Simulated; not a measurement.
**BH7NSi2 radical: a short trajectory**

Aim: follow BH7NSi2 radical for 20 steps at constant energy (1500 K) and see how far bonds stretch and how energy moves between motion and potential.

Method: BLYP/def2-SVP with D4 dispersion; program: unnamed code, Gaussian basis.

### 1 Structure used throughout

The geometry comes from an earlier relaxation with PBE0-D4 in a triple-zeta def2 set; it is a stationary point, not always the lowest conformer.

SMILES `BN([SiH2])[SiH3]`, 11 atoms, charge 0, spin multiplicity 2.

Atoms are counted from 1 here; the program's logs count them from 0.

Bond lengths: B1–N2 1.412 Å, B1–H5 1.200 Å, B1–H6 1.198 Å, N2–Si3 1.754 Å, N2–Si4 1.757 Å, Si3–H7 1.492 Å, Si3–H8 1.488 Å, Si4–H9 1.486 Å, Si4–H10 1.481 Å, Si4–H11 1.485 Å. Angles: N2–B1–H5 119.3°, N2–B1–H6 120.0°, H5–B1–H6 120.7°, B1–N2–Si3 119.2°, B1–N2–Si4 121.4°, Si3–N2–Si4 119.4°, N2–Si3–H7 107.8°, N2–Si3–H8 109.9°, H7–Si3–H8 111.2°, N2–Si4–H9 108.7°, N2–Si4–H10 109.0°, N2–Si4–H11 110.2°, H9–Si4–H10 110.3°, H9–Si4–H11 108.4°, H10–Si4–H11 110.3°.

Geometry (Å):

```
B    -0.0282    1.5511    0.4898
N    -0.1727    0.2229    0.0315
Si   -1.3240   -0.1220   -1.2456
Si    0.7575   -1.0924    0.7326
H    -0.6863    2.4206   -0.0113
H     0.7461    1.8001    1.3698
H    -0.9322   -1.4174   -1.8743
H    -1.3201    0.9818   -2.2430
H    -0.1435   -2.2568    0.9347
H     1.3211   -0.6470    2.0273
H     1.8479   -1.4977   -0.1909
```

### 2 The run

in.yaml

```yaml
crystal:
  periodic: [false, false, false]
  atoms:
    - {symbol: B, position_ang: [-0.028191, 1.551108, 0.489800]}
    - {symbol: N, position_ang: [-0.172723, 0.222919, 0.031478]}
    - {symbol: Si, position_ang: [-1.324001, -0.121980, -1.245639]}
    - {symbol: Si, position_ang: [0.757490, -1.092371, 0.732580]}
    - {symbol: H, position_ang: [-0.686323, 2.420585, -0.011274]}
    - {symbol: H, position_ang: [0.746128, 1.800058, 1.369802]}
    - {symbol: H, position_ang: [-0.932219, -1.417380, -1.874303]}
    - {symbol: H, position_ang: [-1.320119, 0.981763, -2.243039]}
    - {symbol: H, position_ang: [-0.143509, -2.256808, 0.934713]}
    - {symbol: H, position_ang: [1.321095, -0.646970, 2.027313]}
    - {symbol: H, position_ang: [1.847874, -1.497725, -0.190932]}
basis:
  gaussian: {orbitals: def2-SVP}
magnetization: {spin_polarized: true, initial_magnetization: 1}
hamiltonian: {xc: {name: BLYP}, dispersion: d4}
md: {timestep: 0.5 fs, n_steps: 20, ensemble: nve, temperature: 1500, initial_velocities: maxwell_boltzmann, seed: 70}
```

Run with:

```console
$ dft run in.yaml --threads 4 --pin off --events-out ev --progress --plain --max-ram 10444MiB
```

The program printed:

```text
Functional definition: BLYP
  name "BLYP"
  cite "Becke, Phys. Rev. A 38, 3098 (1988) doi:10.1103/PhysRevA.38.3098"
  cite "Lee, Yang & Parr, Phys. Rev. B 37, 785 (1988) doi:10.1103/PhysRevB.37.785"
  parameter beta = 0.0042
  parameter a = 0.04918
  parameter b = 0.132
  parameter c = 0.2533
  parameter d = 0.349
  exchange = b88_x(beta = beta)
  correlation = lyp_c(a = a, b = b, c = c, d = d)
1124 factors; their error is unknown
mean field evaluation 1: about -18018.1570 eV, gradient 4.4e1 eV
mean field evaluation 2: about -17974.1291 eV, gradient 9.4e1 eV
mean field evaluation 4: about -18027.1770 eV, gradient 5.0e0 eV
mean field evaluation 8: about -18027.3379 eV, gradient 3.4e-1 eV
mean field evaluation 16: about -18027.2601 eV, gradient 4.2e-4 eV
mean field -18027.26005032 eV, -662.4895875337 hartree, gradient 7.7e-5 eV, S^2 0.751075; 0 other end points of the search recorded, 0 dependent functions left out
the calculation of the forces begins
reference -18027.26042828 eV, -662.4896014232 hartree; 24, 23 occupied and 75, 76 virtual orbitals, 1124 factors
md step     0: t =     0.00 fs  T =  1500.0 K  F+E_penalty+E_count = -18027.86124892 eV  E_kin = 1.745010 eV  conserved = -18026.11623893 eV  (29 SCF iters)
these checks for a lower state are left out or cut short: starts, cluster_reference, orbital_swaps, neighbouring_geometries, increment
1124 factors; their error is unknown
mean field -18027.24137885 eV, -662.4889013696 hartree, gradient 2.4e-5 eV, S^2 0.751085; 0 other end points of the search recorded, 0 dependent functions left out
the calculation of the forces begins
reference -18027.24175631 eV, -662.4889152412 hartree; 24, 23 occupied and 75, 76 virtual orbitals, 1124 factors
md step     1: t =     0.50 fs  T =  1483.4 K  F+E_penalty+E_count = -18027.84145915 eV  E_kin = 1.725671 eV  conserved = -18026.11578765 eV  (31 SCF iters, 3 dispersion substeps)
these checks for a lower state are left out or cut short: starts, cluster_reference, orbital_swaps, neighbouring_geometries, increment
1124 factors; their error is unknown
mean field evaluation 32: about -18027.1895 eV, gradient 2.3e-5 eV
mean field -18027.18945361 eV, -662.4869931523 hartree, gradient 2.3e-5 eV, S^2 0.751097; 0 other end points of the search recorded, 0 dependent functions left out
the calculation of the forces begins
reference -18027.18983086 eV, -662.4870070160 hartree; 24, 23 occupied and 75, 76 virtual orbitals, 1124 factors
md step     2: t =     1.00 fs  T =  1438.4 K  F+E_penalty+E_count = -18027.78838460 eV  E_kin = 1.673331 eV  conserved = -18026.11505377 eV  (31 SCF iters, 3 dispersion substeps)
these checks for a lower state are left out or cut short: starts, cluster_reference, orbital_swaps, neighbouring_geometries, increment
1124 factors; their error is unknown
mean field -18027.11496828 eV, -662.4842558668 hartree, gradient 2.2e-5 eV, S^2 0.751111; 0 other end points of the search recorded, 0 dependent functions left out
the calculation of the forces begins
reference -18027.11534562 eV, -662.4842697338 hartree; 24, 23 occupied and 75, 76 virtual orbitals, 1124 factors
md step     3: t =     1.50 fs  T =  1374.0 K  F+E_penalty+E_count = -18027.71272808 eV  E_kin = 1.598461 eV  conserved = -18026.11426739 eV  (31 SCF iters, 3 dispersion substeps)
these checks for a lower state are left out or cut short: starts, cluster_reference, orbital_swaps, neighbouring_geometries, increment
1124 factors; their error is unknown
mean field -18027.02968658 eV, -662.4811218221 hartree, gradient 2.3e-5 eV, S^2 0.751125; 0 other end points of the search recorded, 0 dependent functions left out
the calculation of the forces begins
reference -18027.03006428 eV, -662.4811357026 hartree; 24, 23 occupied and 75, 76 virtual orbitals, 1124 factors
md step     4: t =     2.00 fs  T =  1300.3 K  F+E_penalty+E_count = -18027.62626939 eV  E_kin = 1.512641 eV  conserved = -18026.11362792 eV  (31 SCF iters, 3 dispersion substeps)
these checks for a lower state are left out or cut short: starts, cluster_reference, orbital_swaps, neighbouring_geometries, increment
1124 factors; their error is unknown
mean field -18026.94343899 eV, -662.4779522817 hartree, gradient 2.4e-5 eV, S^2 0.751139; 0 other end points of the search recorded, 0 dependent functions left out
the calculation of the forces begins
reference -18026.94381730 eV, -662.4779661844 hartree; 24, 23 occupied and 75, 76 virtual orbitals, 1124 factors
md step     5: t =     2.50 fs  T =  1225.5 K  F+E_penalty+E_count = -18027.53885625 eV  E_kin = 1.425615 eV  conserved = -18026.11324086 eV  (31 SCF iters, 3 dispersion substeps)
these checks for a lower state are left out or cut short: starts, cluster_reference, orbital_swaps, neighbouring_geometries, increment
1124 factors; their error is unknown
mean field -18026.86245071 eV, -662.4749760175 hartree, gradient 2.5e-5 eV, S^2 0.751153; 0 other end points of the search recorded, 0 dependent functions left out
the calculation of the forces begins
reference -18026.86282981 eV, -662.4749899489 hartree; 24, 23 occupied and 75, 76 virtual orbitals, 1124 factors
md step     6: t =     3.00 fs  T =  1155.0 K  F+E_penalty+E_count = -18027.45671909 eV  E_kin = 1.343614 eV  conserved = -18026.11310483 eV  (31 SCF iters, 3 dispersion substeps)
these checks for a lower state are left out or cut short: starts, cluster_reference, orbital_swaps, neighbouring_geometries, increment
1124 factors; their error is unknown
mean field evaluation 64: about -18026.7892 eV, gradient 4.1e-5 eV
mean field -18026.78922497 eV, -662.4722850210 hartree, gradient 2.6e-5 eV, S^2 0.751166; 0 other end points of the search recorded, 0 dependent functions left out
the calculation of the forces begins
reference -18026.78960490 eV, -662.4722989831 hartree; 24, 23 occupied and 75, 76 virtual orbitals, 1124 factors
md step     7: t =     3.50 fs  T =  1091.0 K  F+E_penalty+E_count = -18027.38234111 eV  E_kin = 1.269196 eV  conserved = -18026.11314488 eV  (32 SCF iters, 3 dispersion substeps)
these checks for a lower state are left out or cut short: starts, cluster_reference, orbital_swaps, neighbouring_geometries, increment
1124 factors; their error is unknown
mean field -18026.72352817 eV, -662.4698707083 hartree, gradient 7.4e-6 eV, S^2 0.751177; 0 other end points of the search recorded, 0 dependent functions left out
the calculation of the forces begins
reference -18026.72390897 eV, -662.4698847022 hartree; 24, 23 occupied and 75, 76 virtual orbitals, 1124 factors
md step     8: t =     4.00 fs  T =  1033.4 K  F+E_penalty+E_count = -18027.31544507 eV  E_kin = 1.202178 eV  conserved = -18026.11326663 eV  (33 SCF iters, 3 dispersion substeps)
these checks for a lower state are left out or cut short: starts, cluster_reference, orbital_swaps, neighbouring_geometries, increment
1124 factors; their error is unknown
mean field -18026.66374171 eV, -662.4676735961 hartree, gradient 7.8e-6 eV, S^2 0.751187; 0 other end points of the search recorded, 0 dependent functions left out
the calculation of the forces begins
reference -18026.66412347 eV, -662.4676876258 hartree; 24, 23 occupied and 75, 76 virtual orbitals, 1124 factors
md step     9: t =     4.50 fs  T =   980.8 K  F+E_penalty+E_count = -18027.25436737 eV  E_kin = 1.140974 eV  conserved = -18026.11339311 eV  (33 SCF iters, 3 dispersion substeps)
these checks for a lower state are left out or cut short: starts, cluster_reference, orbital_swaps, neighbouring_geometries, increment
1124 factors; their error is unknown
mean field -18026.60800989 eV, -662.4656254897 hartree, gradient 8.1e-6 eV, S^2 0.751195; 0 other end points of the search recorded, 0 dependent functions left out
the calculation of the forces begins
reference -18026.60839281 eV, -662.4656395619 hartree; 24, 23 occupied and 75, 76 virtual orbitals, 1124 factors
md step    10: t =     5.00 fs  T =   931.6 K  F+E_penalty+E_count = -18027.19723445 eV  E_kin = 1.083753 eV  conserved = -18026.11348161 eV  (32 SCF iters, 3 dispersion substeps)
these checks for a lower state are left out or cut short: starts, cluster_reference, orbital_swaps, neighbouring_geometries, increment
1124 factors; their error is unknown
mean field -18026.55492460 eV, -662.4636746414 hartree, gradient 8.4e-6 eV, S^2 0.751199; 0 other end points of the search recorded, 0 dependent functions left out
the calculation of the forces begins
reference -18026.55530882 eV, -662.4636887612 hartree; 24, 23 occupied and 75, 76 virtual orbitals, 1124 factors
md step    11: t =     5.50 fs  T =   884.6 K  F+E_penalty+E_count = -18027.14265975 eV  E_kin = 1.029139 eV  conserved = -18026.11352088 eV  (33 SCF iters, 3 dispersion substeps)
these checks for a lower state are left out or cut short: starts, cluster_reference, orbital_swaps, neighbouring_geometries, increment
1124 factors; their error is unknown
mean field evaluation 96: about -18026.5806 eV, gradient 7.5e-1 eV
mean field -18026.50375471 eV, -662.4617941826 hartree, gradient 8.6e-6 eV, S^2 0.751201; 0 other end points of the search recorded, 0 dependent functions left out
the calculation of the forces begins
reference -18026.50414025 eV, -662.4618083508 hartree; 24, 23 occupied and 75, 76 virtual orbitals, 1124 factors
md step    12: t =     6.00 fs  T =   839.3 K  F+E_penalty+E_count = -18027.08996326 eV  E_kin = 0.976442 eV  conserved = -18026.11352114 eV  (33 SCF iters, 3 dispersion substeps)
these checks for a lower state are left out or cut short: starts, cluster_reference, orbital_swaps, neighbouring_geometries, increment
1124 factors; their error is unknown
mean field -18026.45434903 eV, -662.4599785571 hartree, gradient 9.0e-6 eV, S^2 0.751200; 0 other end points of the search recorded, 0 dependent functions left out
the calculation of the forces begins
reference -18026.45473581 eV, -662.4599927713 hartree; 24, 23 occupied and 75, 76 virtual orbitals, 1124 factors
md step    13: t =     6.50 fs  T =   795.6 K  F+E_penalty+E_count = -18027.03905470 eV  E_kin = 0.925550 eV  conserved = -18026.11350436 eV  (33 SCF iters, 3 dispersion substeps)
these checks for a lower state are left out or cut short: starts, cluster_reference, orbital_swaps, neighbouring_geometries, increment
1124 factors; their error is unknown
mean field -18026.40687212 eV, -662.4582338131 hartree, gradient 9.3e-6 eV, S^2 0.751197; 0 other end points of the search recorded, 0 dependent functions left out
the calculation of the forces begins
reference -18026.40726003 eV, -662.4582480682 hartree; 24, 23 occupied and 75, 76 virtual orbitals, 1124 factors
md step    14: t =     7.00 fs  T =   753.6 K  F+E_penalty+E_count = -18026.99015245 eV  E_kin = 0.876664 eV  conserved = -18026.11348847 eV  (33 SCF iters, 3 dispersion substeps)
these checks for a lower state are left out or cut short: starts, cluster_reference, orbital_swaps, neighbouring_geometries, increment
1124 factors; their error is unknown
mean field -18026.36156646 eV, -662.4565688606 hartree, gradient 9.5e-6 eV, S^2 0.751192; 0 other end points of the search recorded, 0 dependent functions left out
the calculation of the forces begins
reference -18026.36195527 eV, -662.4565831490 hartree; 24, 23 occupied and 75, 76 virtual orbitals, 1124 factors
md step    15: t =     7.50 fs  T =   713.5 K  F+E_penalty+E_count = -18026.94353626 eV  E_kin = 0.830059 eV  conserved = -18026.11347730 eV  (33 SCF iters, 3 dispersion substeps)
these checks for a lower state are left out or cut short: starts, cluster_reference, orbital_swaps, neighbouring_geometries, increment
1124 factors; their error is unknown
mean field evaluation 128: about -18026.3187 eV, gradient 5.9e-4 eV
mean field -18026.31871209 eV, -662.4549939915 hartree, gradient 9.7e-6 eV, S^2 0.751185; 0 other end points of the search recorded, 0 dependent functions left out
the calculation of the forces begins
reference -18026.31910157 eV, -662.4550083047 hartree; 24, 23 occupied and 75, 76 virtual orbitals, 1124 factors
md step    16: t =     8.00 fs  T =   675.7 K  F+E_penalty+E_count = -18026.89950581 eV  E_kin = 0.786051 eV  conserved = -18026.11345496 eV  (33 SCF iters, 3 dispersion substeps)
these checks for a lower state are left out or cut short: starts, cluster_reference, orbital_swaps, neighbouring_geometries, increment
1124 factors; their error is unknown
mean field -18026.27889482 eV, -662.4535307338 hartree, gradient 9.5e-6 eV, S^2 0.751178; 0 other end points of the search recorded, 0 dependent functions left out
the calculation of the forces begins
reference -18026.27928474 eV, -662.4535450631 hartree; 24, 23 occupied and 75, 76 virtual orbitals, 1124 factors
md step    17: t =     8.50 fs  T =   640.6 K  F+E_penalty+E_count = -18026.85865511 eV  E_kin = 0.745272 eV  conserved = -18026.11338293 eV  (33 SCF iters, 3 dispersion substeps)
these checks for a lower state are left out or cut short: starts, cluster_reference, orbital_swaps, neighbouring_geometries, increment
1124 factors; their error is unknown
mean field -18026.24356620 eV, -662.4522324310 hartree, gradient 1.1e-5 eV, S^2 0.751171; 0 other end points of the search recorded, 0 dependent functions left out
the calculation of the forces begins
reference -18026.24395632 eV, -662.4522467679 hartree; 24, 23 occupied and 75, 76 virtual orbitals, 1124 factors
1124 factors; their error is unknown
mean field evaluation 160: about -18026.2436 eV, gradient 1.8e-3 eV
mean field -18026.24356620 eV, -662.4522324310 hartree, gradient 1.2e-5 eV, S^2 0.751171; 1 other end points of the search recorded, 0 dependent functions left out
the calculation of the forces begins
reference -18026.24395632 eV, -662.4522467679 hartree; 24, 23 occupied and 75, 76 virtual orbitals, 1124 factors
md step    18: t =     9.00 fs  T =   609.6 K  F+E_penalty+E_count = -18026.82244198 eV  E_kin = 0.709223 eV  conserved = -18026.11321879 eV  (33 SCF iters, 3 dispersion substeps)
these checks for a lower state are left out or cut short: starts, cluster_reference, orbital_swaps, neighbouring_geometries, increment
1124 factors; their error is unknown
mean field -18026.21561866 eV, -662.4512053780 hartree, gradient 1.1e-5 eV, S^2 0.751165; 0 other end points of the search recorded, 0 dependent functions left out
the calculation of the forces begins
reference -18026.21600877 eV, -662.4512197143 hartree; 24, 23 occupied and 75, 76 virtual orbitals, 1124 factors
md step    19: t =     9.50 fs  T =   585.2 K  F+E_penalty+E_count = -18026.79376795 eV  E_kin = 0.680817 eV  conserved = -18026.11295067 eV  (33 SCF iters, 3 dispersion substeps)
these checks for a lower state are left out or cut short: starts, cluster_reference, orbital_swaps, neighbouring_geometries, increment
1124 factors; their error is unknown
mean field -18026.19946670 eV, -662.4506118044 hartree, gradient 1.1e-5 eV, S^2 0.751160; 0 other end points of the search recorded, 0 dependent functions left out
the calculation of the forces begins
reference -18026.19985660 eV, -662.4506261329 hartree; 24, 23 occupied and 75, 76 virtual orbitals, 1124 factors
1124 factors; their error is unknown
mean field evaluation 192: about -18026.1994 eV, gradient 1.2e-1 eV
mean field -18026.19946670 eV, -662.4506118044 hartree, gradient 1.1e-5 eV, S^2 0.751160; 1 other end points of the search recorded, 0 dependent functions left out
the calculation of the forces begins
reference -18026.19985660 eV, -662.4506261329 hartree; 24, 23 occupied and 75, 76 virtual orbitals, 1124 factors
md step    20: t =    10.00 fs  T =   571.1 K  F+E_penalty+E_count = -18026.77705596 eV  E_kin = 0.664421 eV  conserved = -18026.11263516 eV  (33 SCF iters, 3 dispersion substeps)
Total energy: -18026.77744586 eV, -662.4718521467 hartree
Atom 0 at    -0.083483     1.674195     0.620085 Å, force     1.634612    -1.003193    -1.744937 eV/Å
Atom 1 at    -0.075405     0.296294     0.030952 Å, force     0.086628     0.516088     0.863132 eV/Å
Atom 2 at    -1.323679    -0.157801    -1.259000 Å, force    -0.079080     0.642507    -0.564083 eV/Å
Atom 3 at     0.753714    -1.118762     0.704471 Å, force    -0.179082    -1.941130     1.155241 eV/Å
Atom 4 at    -0.845443     2.271575    -0.003847 Å, force    -1.497361     1.281090    -0.295860 eV/Å
Atom 5 at     0.795819     2.423489     1.179037 Å, force    -0.735584    -1.606289     0.170671 eV/Å
Atom 6 at    -1.258105    -1.623066    -1.843432 Å, force     0.389145     0.904790     0.581415 eV/Å
Atom 7 at    -1.222342     0.871957    -2.446223 Å, force     0.029184    -0.659012     0.748709 eV/Å
Atom 8 at    -0.249085    -2.267825     0.988036 Å, force     0.000371     0.694490    -0.214635 eV/Å
Atom 9 at     1.307396    -0.971703     2.125146 Å, force     0.131948     0.456062    -0.686941 eV/Å
Atom 10 at     1.641540    -1.927157    -0.220891 Å, force     0.219218     0.714597    -0.012712 eV/Å
Dipole moment:    -0.001901    -0.068029    -0.052683 e Å
```

Wall time 33 s (4 threads of Arm Neoverse V1, shared host).

### 3 The trajectory

Step by step, with energies from the first frame:

```
time (fs)  T (K)  potential (meV)  conserved (meV)  B1–H5 (Å)
      0.0   1500              0.0             0.00      1.200
      0.5   1483             19.8             0.45      1.224
      1.0   1438             72.9             1.18      1.247
      1.5   1374            148.5             1.97      1.270
      2.0   1300            235.0             2.61      1.290
      2.5   1225            322.4             3.00      1.307
      3.0   1155            404.5             3.13      1.321
      3.5   1091            478.9             3.09      1.330
      4.0   1033            545.8             2.97      1.335
      4.5    981            606.9             2.85      1.336
      5.0    932            664.0             2.76      1.332
      5.5    885            718.6             2.72      1.324
      6.0    839            771.3             2.72      1.312
      6.5    796            822.2             2.73      1.296
      7.0    754            871.1             2.75      1.278
      7.5    714            917.7             2.76      1.256
      8.0    676            961.7             2.78      1.234
      8.5    641           1002.6             2.86      1.210
      9.0    610           1038.8             3.02      1.188
      9.5    585           1067.5             3.29      1.168
     10.0    571           1084.2             3.60      1.152
```

Positions (Å) and forces (eV/Å) at 10.0 fs:

```xyz
11

B    -0.083    1.674    0.620    1.635   -1.003   -1.745
N    -0.075    0.296    0.031    0.087    0.516    0.863
Si   -1.324   -0.158   -1.259   -0.079    0.643   -0.564
Si    0.754   -1.119    0.704   -0.179   -1.941    1.155
H    -0.845    2.272   -0.004   -1.497    1.281   -0.296
H     0.796    2.423    1.179   -0.736   -1.606    0.171
H    -1.258   -1.623   -1.843    0.389    0.905    0.581
H    -1.222    0.872   -2.446    0.029   -0.659    0.749
H    -0.249   -2.268    0.988    0.000    0.694   -0.215
H     1.307   -0.972    2.125    0.132    0.456   -0.687
H     1.642   -1.927   -0.221    0.219    0.715   -0.013
```

### 4 Outcome

| quantity | value |
| --- | --- |
| length | 20 steps of 0.5 fs |
| temperature, first and last frame | 1500, 571 K |
| temperature, second half | mean 727 K, from 571 to 932 K |
| swing of the potential | 1084 meV |
| largest change of the conserved energy | 3.60 meV |
| range of B1–H5 | 1.152 to 1.336 Å |

In words: The conserved energy moves by 3.60 meV, 0.3 % of the potential's swing, so the step is short enough for this stretch. B1–H5 swings most, by 0.18 Å; no bond breaks. A run of 10 fs gives no averages.
